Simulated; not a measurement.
# SrIr2 (Fd-3m): relaxation of cell and ions

What cell does SrIr2 (Fd-3m) relax to? Wanted for SrIr2 (Fd-3m): a relaxation of cell and ions.

The COD entry's cell or inner coordinates are ideal or old and differ from later refinements, so a difference from it is no clean test against experiment.

Computed with an electronic-structure code through its Python package. Level of theory: DFT LDA, plane waves, PAW.

### Step 1. Starting point

It takes space group Fd-3m (No. 227, cubic). Conventional cell: a = 7.700 Å, b = 7.700 Å, c = 7.700 Å, α = 90.00°, β = 90.00°, γ = 90.00°. Around Sr (site symmetry -43m) lie 12 Ir at 3.19 Å and 4 Sr at 3.33 Å. Ir (site symmetry -3m) is surrounded by 6 Ir at 2.72 Å.

srir2.extxyz, read by the script:

```xyz
6
Lattice="0.0 3.85 3.85 3.85 0.0 3.85 3.85 3.85 0.0" Properties=species:S:1:pos:R:3 pbc="T T T"
Sr    0.00000000    0.00000000    0.00000000
Sr    1.92500000    1.92500000    1.92500000
Ir    4.81250000    4.81250000    4.81250000
Ir    4.81250000    2.88750000    2.88750000
Ir    2.88750000    2.88750000    4.81250000
Ir    2.88750000    4.81250000    2.88750000
```

### Step 2. The script

Contents of srir2_vcrelax.py:

```python
"""Variable-cell relaxation of SrIr2."""

import itertools
import json
import warnings

import dft as az
import numpy as np

def edges_and_angles(cell):
    cell = np.asarray(cell)
    a, b, c = np.linalg.norm(cell, axis=1)
    cosines = cell[1] @ cell[2] / (b * c), cell[0] @ cell[2] / (a * c), cell[0] @ cell[1] / (a * b)
    return (a, b, c, *np.degrees(np.arccos(cosines)))


def main() -> None:
    warnings.simplefilter("ignore", az.DeckWarning)

    xtal = az.Crystal.from_extxyz("srir2.extxyz")

    # only the volume may change
    setup = xtal.calculation()
    setup = setup.functional(az.Functional.LDA)
    setup = setup.kpoints(6, 6, 6).occupations(az.OccupationsMethod.FERMI_DIRAC, width=0.1)
    setup = setup.scf(tolerance=1e-07).relax(force_tolerance=0.03, fix_cell=["shape"])
    setup = setup.density()
    out = setup.run(events_out="events.ndjson")
    with open("events.ndjson") as stream:
        events = [json.loads(line) for line in stream]
    steps = [e["data"] for e in events if e["event"] == "relax_step"]
    r = out.report
    print("step   energy (eV)     max comp. (eV/A)   P (GPa)  SCF")
    for s in steps:
        print(f"{s['step']:4d} {s['lagrangian_ev']:15.5f} {s['allowed_force_max_ev_ang']:12.4f} {s['pressure_gpa']:10.3f} {s['n_scf']:5d}")

    first, last = steps[0], steps[-1]
    symbols = [site.symbol for site in out.lattice.sites]
    print(f"energy gained {first['lagrangian_ev'] - last['lagrangian_ev']:.4f} eV in {len(steps) - 1} steps")
    for label, vectors in (("before", first["cell_ang"]), ("after", out.lattice.cell_ang)):
        print(label, "a b c (A) {:.4f} {:.4f} {:.4f}  angles {:.2f} {:.2f} {:.2f}".format(*edges_and_angles(vectors)), f" V = {abs(np.linalg.det(vectors)):.3f} A^3")
    print("final stress xx yy zz (GPa, compression positive):", np.round(np.diag(r["stress_gpa"]), 3) + 0.0)

    print("atom   start x y z (A)              end x y z (A)")
    for symbol, a, b in zip(symbols, first["positions_ang"], last["positions_ang"]):
        print(f"{symbol:3s}", " ".join(f"{v:8.4f}" for v in a), "  ", " ".join(f"{v:8.4f}" for v in b))

    print("relaxed fractional positions")
    for site in out.lattice.sites:
        print(f"  {site.symbol:2s}", " ".join(f"{v % 1:8.5f}" for v in np.round(site.position_frac, 5)))

    energy = r["free_energy_ev"]
    print("F of the SrIr2 cell: {:.6f} eV = {:.6f} Ry = {:.6f} Ha".format(energy, energy / 13.605693, energy / 27.211386))
    print("Fermi level {:.4f} eV, {} k-points, {} symmetry operations".format(r["fermi_energy_ev"], r["n_kpoints"], r["n_symmetry_ops"]))

    # valence electrons inside a sphere about each atom
    rho = out.density()
    total = sum(channel.density_e_per_ang3 for channel in rho.channels[:2])
    grid_cell = np.asarray(rho.fft_grid_basis) @ out.lattice.cell_ang
    mesh = np.stack(np.meshgrid(*[np.arange(n) / n for n in rho.dims], indexing="ij"), axis=-1)
    for site in out.lattice.sites:
        offset = mesh - site.position_ang @ np.linalg.inv(grid_cell)
        offset -= offset.round()
        distance = np.min([np.linalg.norm((offset + shift) @ grid_cell, axis=-1) for shift in itertools.product((-1, 0, 1), repeat=3)], axis=0)
        inside = [total[distance < radius].sum() * rho.cell_volume_ang3 / total.size for radius in (0.8, 1.0, 1.2)]
        print(site.symbol, "electrons within 0.8, 1.0, 1.2 A:", np.round(inside, 2))


if __name__ == "__main__":
    main()
```

### Step 3. The calls as engine input

The engine receives this input:

```yaml
crystal:
  lattice:
    - [0.0, 3.85, 3.85]
    - [3.85, 0.0, 3.85]
    - [3.85, 3.85, 0.0]
  atoms:
    - { symbol: Sr, position: [0.0, 0.0, 0.0] }
    - { symbol: Sr, position: [0.25, 0.25, 0.25] }
    - { symbol: Ir, position: [0.625, 0.625, 0.625] }
    - { symbol: Ir, position: [0.12500000000000006, 0.625, 0.625] }
    - { symbol: Ir, position: [0.625, 0.625, 0.12500000000000006] }
    - { symbol: Ir, position: [0.625, 0.12500000000000006, 0.625] }
kpoints:
  mp_grid:
    grid: [6, 6, 6]
hamiltonian:
  xc: lda
scf:
  convergence:
    dr2_threshold: 1.0e-07
  occupations:
    method: fermi_dirac
    width: 0.1
relax:
  f_tol: 0.03
  cell:
    fix: [shape]
output:
  write_density: true
```

### Step 4. The run

On the command line:

```
> python srir2_vcrelax.py
```

Standard output:

```text
step   energy (eV)     max comp. (eV/A)   P (GPa)  SCF
   1    -53543.88145       0.0000     -7.303     8
   2    -53543.59546       0.0000     17.035     7
   3    -53544.00131       0.0000     -1.157     7
   4    -53544.00404       0.0000     -0.028     6
   5    -53544.00311       0.0000     -0.016     7
energy gained 0.1217 eV in 4 steps
before a b c (A) 5.4447 5.4447 5.4447  angles 60.00 60.00 60.00  V = 114.133 A^3
after a b c (A) 5.3624 5.3624 5.3624  angles 60.00 60.00 60.00  V = 109.035 A^3
final stress xx yy zz (GPa, compression positive): [-0.016 -0.016 -0.016]
atom   start x y z (A)              end x y z (A)
Sr    0.0000   0.0000   0.0000     -0.0000   0.0000  -0.0000
Sr    1.9250   1.9250   1.9250      1.8959   1.8959   1.8959
Ir    4.8125   4.8125   4.8125      4.7398   4.7398   4.7398
Ir    4.8125   2.8875   2.8875      4.7398   2.8439   2.8439
Ir    2.8875   2.8875   4.8125      2.8439   2.8439   4.7398
Ir    2.8875   4.8125   2.8875      2.8439   4.7398   2.8439
relaxed fractional positions
  Sr  0.00000  0.00000  0.00000
  Sr  0.25000  0.25000  0.25000
  Ir  0.62500  0.62500  0.62500
  Ir  0.12500  0.62500  0.62500
  Ir  0.62500  0.62500  0.12500
  Ir  0.62500  0.12500  0.62500
F of the SrIr2 cell: -53544.003109 eV = -3935.411677 Ry = -1967.705839 Ha
Fermi level 17.6812 eV, 16 k-points, 48 symmetry operations
Sr electrons within 0.8, 1.0, 1.2 A: [4.62 6.49 7.51]
Sr electrons within 0.8, 1.0, 1.2 A: [4.62 6.49 7.51]
Ir electrons within 0.8, 1.0, 1.2 A: [10.17 12.89 14.63]
Ir electrons within 0.8, 1.0, 1.2 A: [10.17 12.89 14.63]
Ir electrons within 0.8, 1.0, 1.2 A: [10.17 12.89 14.63]
Ir electrons within 0.8, 1.0, 1.2 A: [10.17 12.89 14.63]
```

Wall time 28 s (1 thread of Arm Neoverse V1, shared host); peak memory 0.46 GiB.

### Step 5. What the engine kept of the run

From the engine's report, whether the script printed it or not:

```
                                                                  item         value
                                                     SCF cycles in all            35
                                                       k-points solved            16
                                                           plane waves          2109
                                                                 bands            53
                                                     valence electrons            88
                                                      free energy (eV)  -53544.00311
                                                      Fermi level (eV)        17.681
lowest empty less highest filled level on the mesh, by band count (eV)        -0.969
                              pressure (GPa; positive when compressed)         -0.02
```

### Step 6. The relaxation, step by step

Relaxation path:

| step | energy from step 1 (eV/cell) | largest force component (eV/Å) | pressure (GPa) | volume (Å³) |
| --- | --- | --- | --- | --- |
| 1 | 0.0000 | 0.0000 | -7.30 | 114.13 |
| 2 | 0.2860 | 0.0000 | 17.03 | 100.70 |
| 3 | -0.1199 | 0.0000 | -1.16 | 109.74 |
| 4 | -0.1226 | 0.0000 | -0.03 | 109.04 |
| 5 | -0.1217 | 0.0000 | -0.02 | 109.04 |

Step 1 is the start. Step 5 repeats the geometry before it on a plane-wave basis chosen anew for that cell, so its energy need not be comparable with the rows above. Step 2 was tried and not accepted.

Lengths and angles in the start's conventional setting:

|  | before | after | change |
| --- | --- | --- | --- |
| a (Å) | 7.700 | 7.584 | -1.5 % |
| b (Å) | 7.700 | 7.584 | -1.5 % |
| c (Å) | 7.700 | 7.584 | -1.5 % |
| volume (Å³/atom) | 19.02 | 18.17 | -4.5 % |
| shortest distance (Å) | 2.722 | 2.681 | -1.5 % |
| space group (0.01 Å) | Fd-3m | Fd-3m | same |

Forces and stress were held to the start's 48 operations: a distortion of lower symmetry was not tested.

### Step 7. What came out

```
                                         quantity                                                                      value
                                      free energy                                        -53544.0031 eV (-8924.0005 eV/atom)
                          moves of the relaxation                                                                          2
energy gained (ahead of the last change of basis)                                                              20.4 meV/atom
                     last largest force component                                                                0.0000 eV/Å
                        relaxed conventional cell  a = 7.584 Å, b = 7.584 Å, c = 7.584 Å, α = 90.00°, β = 90.00°, γ = 90.00°
                           space group at the end                                                                      Fd-3m
```

Over 2 moves the cell shrank by 4.5 % in volume, and the space group stayed Fd-3m. What to keep in mind:
- No spin polarisation was allowed.
- Forces vanish by symmetry, so the ions can't move, and the end may be a saddle.
- For a metal this k-point mesh is coarse: on a finer one energies can move by several to tens of meV an atom and pressures by half a GPa or more, differences at one mesh by less.
- Only differences from the Fermi energy are physical; the zero of the scale is a convention.
- Energies along a relaxation are free energies. Rows at an unchanged volume are solved on a plane-wave basis chosen afresh for that cell, so the energy jumps there and such rows are no steps of the walk.
- The program warned that this SCF threshold is loose for forces or stresses.
- Edges and angles that the script prints are those of the cell as typed, here a primitive one.
- Of the deposited cell: the entry's cell lengths or inner coordinates differ somewhat from later room-temperature determinations.
- Spin-orbit coupling, which matters for elements this heavy, is left out.
- Densities and potentials on the grid are those of the valence electrons, and inside the cores they hang on the potentials used.
